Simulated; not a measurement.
# C₃H₁₂InN: a few steps of dynamics

Aim: follow C₃H₁₂InN for 30 steps with a Langevin thermostat (500 K) and see how far bonds stretch and how energy moves between motion and potential.

Computed with an electronic-structure code, Gaussian basis. Level: r2SCAN/def2-SVP with D4 dispersion.

1 further run of the same task is left out (for a known fault of the program). Runs told in other sessions of the task aren't counted.

## Step 1: Structure used throughout

The geometry comes from an earlier relaxation with PBE0-D4 in a triple-zeta def2 set; it is a stationary point, not always the lowest conformer. In takes the def2 core potential; no spin-orbit term is included.

SMILES `C[NH2+][InH-]([CH3])[CH3]`, 17 atoms, charge 0, spin multiplicity 1.

Atoms are counted from 1 here; the program's logs count them from 0.

Bond lengths: C1–N2 1.464 Å, C1–H6 1.090 Å, C1–H7 1.090 Å, C1–H8 1.094 Å, N2–In3 2.403 Å, N2–H9 1.014 Å, N2–H10 1.014 Å, In3–C4 2.176 Å, In3–C5 2.176 Å, In3–H11 1.747 Å, C4–H12 1.093 Å, C4–H13 1.093 Å, C4–H14 1.093 Å, C5–H15 1.093 Å, C5–H16 1.093 Å, C5–H17 1.093 Å. Angles: N2–C1–H6 109.0°, N2–C1–H7 109.0°, N2–C1–H8 113.2°, H6–C1–H7 107.8°, H6–C1–H8 108.9°, H7–C1–H8 108.9°, C1–N2–In3 113.5°, C1–N2–H9 110.8°, C1–N2–H10 110.8°, In3–N2–H9 107.4°, In3–N2–H10 107.4°, H9–N2–H10 106.7°, N2–In3–C4 96.6°, N2–In3–C5 96.6°, N2–In3–H11 95.6°, C4–In3–C5 118.7°, C4–In3–H11 118.9°, C5–In3–H11 118.9° and more.

## Step 2: The run

Contents of in.yaml:

```yaml
crystal:
  periodic: [false, false, false]
  atoms:
    - {symbol: C, position_ang: [0.150464, 1.465725, -1.383659]}
    - {symbol: N, position_ang: [1.033216, 1.161353, -0.256568]}
    - {symbol: In, position_ang: [0.311233, -0.727455, 1.041526]}
    - {symbol: C, position_ang: [0.381783, -2.181500, -0.575229]}
    - {symbol: C, position_ang: [-1.617786, 0.093596, 1.622760]}
    - {symbol: H, position_ang: [-0.852375, 1.664183, -1.004914]}
    - {symbol: H, position_ang: [0.094421, 0.593709, -2.035541]}
    - {symbol: H, position_ang: [0.483690, 2.326224, -1.971232]}
    - {symbol: H, position_ang: [1.100248, 1.953228, 0.372522]}
    - {symbol: H, position_ang: [1.974122, 0.965593, -0.578571]}
    - {symbol: H, position_ang: [1.633730, -0.666596, 2.181547]}
    - {symbol: H, position_ang: [0.273592, -3.194058, -0.179212]}
    - {symbol: H, position_ang: [1.336890, -2.140128, -1.105390]}
    - {symbol: H, position_ang: [-0.423817, -2.020494, -1.295483]}
    - {symbol: H, position_ang: [-2.309842, 0.129355, 0.778141]}
    - {symbol: H, position_ang: [-2.074857, -0.525361, 2.398445]}
    - {symbol: H, position_ang: [-1.513612, 1.102222, 2.031056]}
basis:
  gaussian: {orbitals: def2-SVP}
hamiltonian: {xc: {name: r2SCAN}, dispersion: d4}
md: {timestep: 0.5 fs, n_steps: 30, ensemble: nvt_langevin, temperature: 500, initial_velocities: maxwell_boltzmann, friction: 0.01, seed: 660}
```

Command:

```sh
dft run in.yaml --threads 4 --pin off --events-out ev --progress --plain --max-ram 11315MiB
```

Standard output:

```text
Functional definition: r2SCAN
  name "r2SCAN"
  cite "Furness, Kaplan, Ning, Perdew & Sun, J. Phys. Chem. Lett. 11, 8208 (2020) doi:10.1021/acs.jpclett.0c02405"
  cite "Furness, Kaplan, Ning, Perdew & Sun, J. Phys. Chem. Lett. 11, 9248 (2020) doi:10.1021/acs.jpclett.0c03077"
  parent r2scan
  parameter k0 = 0.174
  parameter k1 = 0.065
  parameter a1 = 4.9479
  exchange = r2scan_x(k0 = k0, k1 = k1, a1 = a1)
  correlation = r2scan_c
1658 factors; their error is unknown
mean field evaluation 1: about -9947.8468 eV, gradient 8.5e1 eV
mean field evaluation 2: about -9927.3942 eV, gradient 1.2e2 eV
mean field evaluation 4: about -9965.5838 eV, gradient 6.3e0 eV
mean field evaluation 8: about -9965.6812 eV, gradient 3.1e-1 eV
mean field evaluation 16: about -9965.6266 eV, gradient 6.7e-4 eV
mean field -9965.62656268 eV, -366.2300212342 hartree, gradient 4.1e-5 eV, S^2 0.000000; 0 other end points of the search recorded, 0 dependent functions left out
the calculation of the forces begins
reference -9965.62657852 eV, -366.2300218163 hartree; 29, 29 occupied and 113, 113 virtual orbitals, 1658 factors
md step     0: t =     0.00 fs  T =   470.6 K  F+E_penalty+E_count = -9965.71658636 eV  E_kin = 1.034080 eV  (29 SCF iters)
these checks for a lower state are left out or cut short: starts, cluster_reference, orbital_swaps, neighbouring_geometries, increment
1658 factors; their error is unknown
mean field -9965.61409927 eV, -366.2295632124 hartree, gradient 1.2e-5 eV, S^2 0.000000; 0 other end points of the search recorded, 0 dependent functions left out
the calculation of the forces begins
reference -9965.61411512 eV, -366.2295637949 hartree; 29, 29 occupied and 113, 113 virtual orbitals, 1658 factors
md step     1: t =     0.50 fs  T =   470.1 K  F+E_penalty+E_count = -9965.70415680 eV  E_kin = 1.033045 eV  (30 SCF iters)
these checks for a lower state are left out or cut short: starts, cluster_reference, orbital_swaps, neighbouring_geometries, increment
1658 factors; their error is unknown
mean field evaluation 32: about -9965.5301 eV, gradient 1.3e-5 eV
mean field -9965.53010675 eV, -366.2264765440 hartree, gradient 1.3e-5 eV, S^2 0.000000; 0 other end points of the search recorded, 0 dependent functions left out
the calculation of the forces begins
reference -9965.53012261 eV, -366.2264771268 hartree; 29, 29 occupied and 113, 113 virtual orbitals, 1658 factors
md step     2: t =     1.00 fs  T =   454.4 K  F+E_penalty+E_count = -9965.62021066 eV  E_kin = 0.998450 eV  (30 SCF iters)
[... from here on, the SCF cycles and remarks between the steps are left out ...]
md step     3: t =     1.50 fs  T =   414.1 K  F+E_penalty+E_count = -9965.48663649 eV  E_kin = 0.909919 eV  (30 SCF iters)
md step     4: t =     2.00 fs  T =   348.2 K  F+E_penalty+E_count = -9965.33735311 eV  E_kin = 0.765109 eV  (30 SCF iters)
md step     5: t =     2.50 fs  T =   281.1 K  F+E_penalty+E_count = -9965.20757657 eV  E_kin = 0.617730 eV  (30 SCF iters)
md step     6: t =     3.00 fs  T =   243.3 K  F+E_penalty+E_count = -9965.12120096 eV  E_kin = 0.534586 eV  (30 SCF iters)
md step     7: t =     3.50 fs  T =   229.8 K  F+E_penalty+E_count = -9965.08626505 eV  E_kin = 0.504994 eV  (30 SCF iters)
md step     8: t =     4.00 fs  T =   228.9 K  F+E_penalty+E_count = -9965.09820147 eV  E_kin = 0.502950 eV  (30 SCF iters)
md step     9: t =     4.50 fs  T =   265.8 K  F+E_penalty+E_count = -9965.15151960 eV  E_kin = 0.584072 eV  (30 SCF iters)
md step    10: t =     5.00 fs  T =   317.5 K  F+E_penalty+E_count = -9965.23429533 eV  E_kin = 0.697636 eV  (30 SCF iters)
md step    11: t =     5.50 fs  T =   364.7 K  F+E_penalty+E_count = -9965.31079592 eV  E_kin = 0.801448 eV  (30 SCF iters)
md step    12: t =     6.00 fs  T =   362.2 K  F+E_penalty+E_count = -9965.34437655 eV  E_kin = 0.795881 eV  (30 SCF iters)
md step    13: t =     6.50 fs  T =   344.0 K  F+E_penalty+E_count = -9965.31591829 eV  E_kin = 0.755910 eV  (30 SCF iters)
md step    14: t =     7.00 fs  T =   281.3 K  F+E_penalty+E_count = -9965.23177972 eV  E_kin = 0.618123 eV  (30 SCF iters)
md step    15: t =     7.50 fs  T =   243.3 K  F+E_penalty+E_count = -9965.12354891 eV  E_kin = 0.534725 eV  (30 SCF iters)
md step    16: t =     8.00 fs  T =   216.9 K  F+E_penalty+E_count = -9965.02967970 eV  E_kin = 0.476724 eV  (30 SCF iters)
md step    17: t =     8.50 fs  T =   206.0 K  F+E_penalty+E_count = -9964.99231831 eV  E_kin = 0.452673 eV  (30 SCF iters)
md step    18: t =     9.00 fs  T =   236.1 K  F+E_penalty+E_count = -9965.03825335 eV  E_kin = 0.518873 eV  (30 SCF iters)
md step    19: t =     9.50 fs  T =   276.9 K  F+E_penalty+E_count = -9965.15288264 eV  E_kin = 0.608386 eV  (31 SCF iters)
md step    20: t =    10.00 fs  T =   345.8 K  F+E_penalty+E_count = -9965.28147764 eV  E_kin = 0.759846 eV  (30 SCF iters)
md step    21: t =    10.50 fs  T =   377.0 K  F+E_penalty+E_count = -9965.36819891 eV  E_kin = 0.828518 eV  (30 SCF iters)
md step    22: t =    11.00 fs  T =   389.7 K  F+E_penalty+E_count = -9965.38461966 eV  E_kin = 0.856332 eV  (30 SCF iters)
md step    23: t =    11.50 fs  T =   364.0 K  F+E_penalty+E_count = -9965.33228147 eV  E_kin = 0.799810 eV  (30 SCF iters)
md step    24: t =    12.00 fs  T =   315.7 K  F+E_penalty+E_count = -9965.23630160 eV  E_kin = 0.693617 eV  (30 SCF iters)
md step    25: t =    12.50 fs  T =   286.5 K  F+E_penalty+E_count = -9965.12800091 eV  E_kin = 0.629453 eV  (30 SCF iters)
md step    26: t =    13.00 fs  T =   247.5 K  F+E_penalty+E_count = -9965.03309816 eV  E_kin = 0.543926 eV  (30 SCF iters)
md step    27: t =    13.50 fs  T =   214.2 K  F+E_penalty+E_count = -9964.97101745 eV  E_kin = 0.470717 eV  (31 SCF iters)
md step    28: t =    14.00 fs  T =   203.8 K  F+E_penalty+E_count = -9964.94952309 eV  E_kin = 0.447935 eV  (31 SCF iters)
md step    29: t =    14.50 fs  T =   226.7 K  F+E_penalty+E_count = -9964.96994306 eV  E_kin = 0.498205 eV  (30 SCF iters)
these checks for a lower state are left out or cut short: starts, cluster_reference, orbital_swaps, neighbouring_geometries, increment
1658 factors; their error is unknown
mean field -9964.92882357 eV, -366.2043797949 hartree, gradient 1.3e-5 eV, S^2 0.000000; 0 other end points of the search recorded, 0 dependent functions left out
the calculation of the forces begins
reference -9964.92883902 eV, -366.2043803626 hartree; 29, 29 occupied and 113, 113 virtual orbitals, 1658 factors
1658 factors; their error is unknown
mean field evaluation 256: about -9964.5073 eV, gradient 1.3e1 eV
mean field -9964.92882357 eV, -366.2043797949 hartree, gradient 2.3e-5 eV, S^2 0.000000; 1 other end points of the search recorded, 0 dependent functions left out
the calculation of the forces begins
reference -9964.92883902 eV, -366.2043803626 hartree; 29, 29 occupied and 113, 113 virtual orbitals, 1658 factors
md step    30: t =    15.00 fs  T =   245.7 K  F+E_penalty+E_count = -9965.01938975 eV  E_kin = 0.539805 eV  (31 SCF iters)
Total energy: -9965.01940520 eV, -366.2077086082 hartree
Atom 0 at     0.197625     1.464463    -1.430644 Å, force     0.805570    -1.249697    -0.393411 eV/Å
Atom 1 at     1.055103     1.171898    -0.226625 Å, force    -0.367471    -0.063193    -0.192648 eV/Å
Atom 2 at     0.290480    -0.719768     1.044646 Å, force     0.255080     0.406448     0.520583 eV/Å
Atom 3 at     0.449753    -2.136528    -0.506788 Å, force    -0.139591    -0.016792    -2.623816 eV/Å
Atom 4 at    -1.670797     0.131376     1.580057 Å, force    -0.152724     0.206634     1.092439 eV/Å
Atom 5 at    -0.862338     1.488930    -1.052477 Å, force     0.779209     0.810847    -0.360052 eV/Å
Atom 6 at     0.141468     0.509959    -2.115174 Å, force     0.611892     1.670404     1.029586 eV/Å
Atom 7 at     0.621051     2.369152    -2.012942 Å, force    -1.188631    -1.125813     0.656226 eV/Å
Atom 8 at     0.926934     1.852065     0.526316 Å, force    -0.167848     0.262576    -0.288567 eV/Å
Atom 9 at     2.081556     1.130712    -0.348595 Å, force    -0.656645    -0.099544    -0.482801 eV/Å
Atom 10 at     1.891784    -0.692736     1.835940 Å, force    -0.438119     0.078165     0.291686 eV/Å
Atom 11 at     0.542692    -3.162822    -0.144557 Å, force    -0.086841    -0.337951     0.059724 eV/Å
Atom 12 at     1.456448    -1.892789    -1.004181 Å, force    -1.195087    -0.344242     0.323907 eV/Å
Atom 13 at    -0.397226    -2.104336    -1.319492 Å, force     1.461452    -0.119711     1.296066 eV/Å
Atom 14 at    -2.406042     0.065262     0.737646 Å, force     0.381811    -0.061195     0.543112 eV/Å
Atom 15 at    -2.104382    -0.335340     2.539249 Å, force     0.439967     0.536046    -1.334418 eV/Å
Atom 16 at    -1.479424     1.213563     1.818706 Å, force    -0.342022    -0.552981    -0.137616 eV/Å
Dipole moment:     0.097303     0.726087    -0.421945 e Å
```

It took 1.9 min on 4 threads of Arm Neoverse V2, shared host.

## Step 3: The trajectory

One row in 2; energies are counted from the first frame:

| time (fs) | T (K) | potential (meV) | C1–H7 (Å) |
| --- | --- | --- | --- |
| 0.0 | 471 | 0.0 | 1.090 |
| 1.0 | 454 | 96.4 | 1.138 |
| 2.0 | 348 | 379.2 | 1.176 |
| 3.0 | 243 | 595.4 | 1.194 |
| 4.0 | 229 | 618.4 | 1.190 |
| 5.0 | 317 | 482.3 | 1.162 |
| 6.0 | 362 | 372.2 | 1.114 |
| 7.0 | 281 | 484.8 | 1.064 |
| 8.0 | 217 | 686.9 | 1.029 |
| 9.0 | 236 | 678.3 | 1.023 |
| 10.0 | 346 | 435.1 | 1.051 |
| 11.0 | 390 | 332.0 | 1.096 |
| 12.0 | 316 | 480.3 | 1.139 |
| 13.0 | 248 | 683.5 | 1.169 |
| 14.0 | 204 | 767.1 | 1.183 |
| 15.0 | 246 | 697.2 | 1.176 |

Positions (Å) and forces (eV/Å) at 15.0 fs:

```xyz
17

C     0.198    1.464   -1.431    0.806   -1.250   -0.393
N     1.055    1.172   -0.227   -0.367   -0.063   -0.193
In    0.290   -0.720    1.045    0.255    0.406    0.521
C     0.450   -2.137   -0.507   -0.140   -0.017   -2.624
C    -1.671    0.131    1.580   -0.153    0.207    1.092
H    -0.862    1.489   -1.052    0.779    0.811   -0.360
H     0.141    0.510   -2.115    0.612    1.670    1.030
H     0.621    2.369   -2.013   -1.189   -1.126    0.656
H     0.927    1.852    0.526   -0.168    0.263   -0.289
H     2.082    1.131   -0.349   -0.657   -0.100   -0.483
H     1.892   -0.693    1.836   -0.438    0.078    0.292
H     0.543   -3.163   -0.145   -0.087   -0.338    0.060
H     1.456   -1.893   -1.004   -1.195   -0.344    0.324
H    -0.397   -2.104   -1.319    1.461   -0.120    1.296
H    -2.406    0.065    0.738    0.382   -0.061    0.543
H    -2.104   -0.335    2.539    0.440    0.536   -1.334
H    -1.479    1.214    1.819   -0.342   -0.553   -0.138
```

## Step 4: Summary of results

| quantity | value |
| --- | --- |
| length | 30 steps of 0.5 fs |
| temperature, first and last frame | 471, 246 K |
| temperature, second half | mean 275 K, from 204 to 390 K |
| swing of the potential | 767 meV |
| range of C1–H7 | 1.022 to 1.195 Å |

What this shows: The temperature starts at 471 K and ranges from 204 to 471 K; in so small a system it swings widely. C1–H7 swings most, by 0.17 Å; no bond breaks. A run of 15 fs gives no averages.
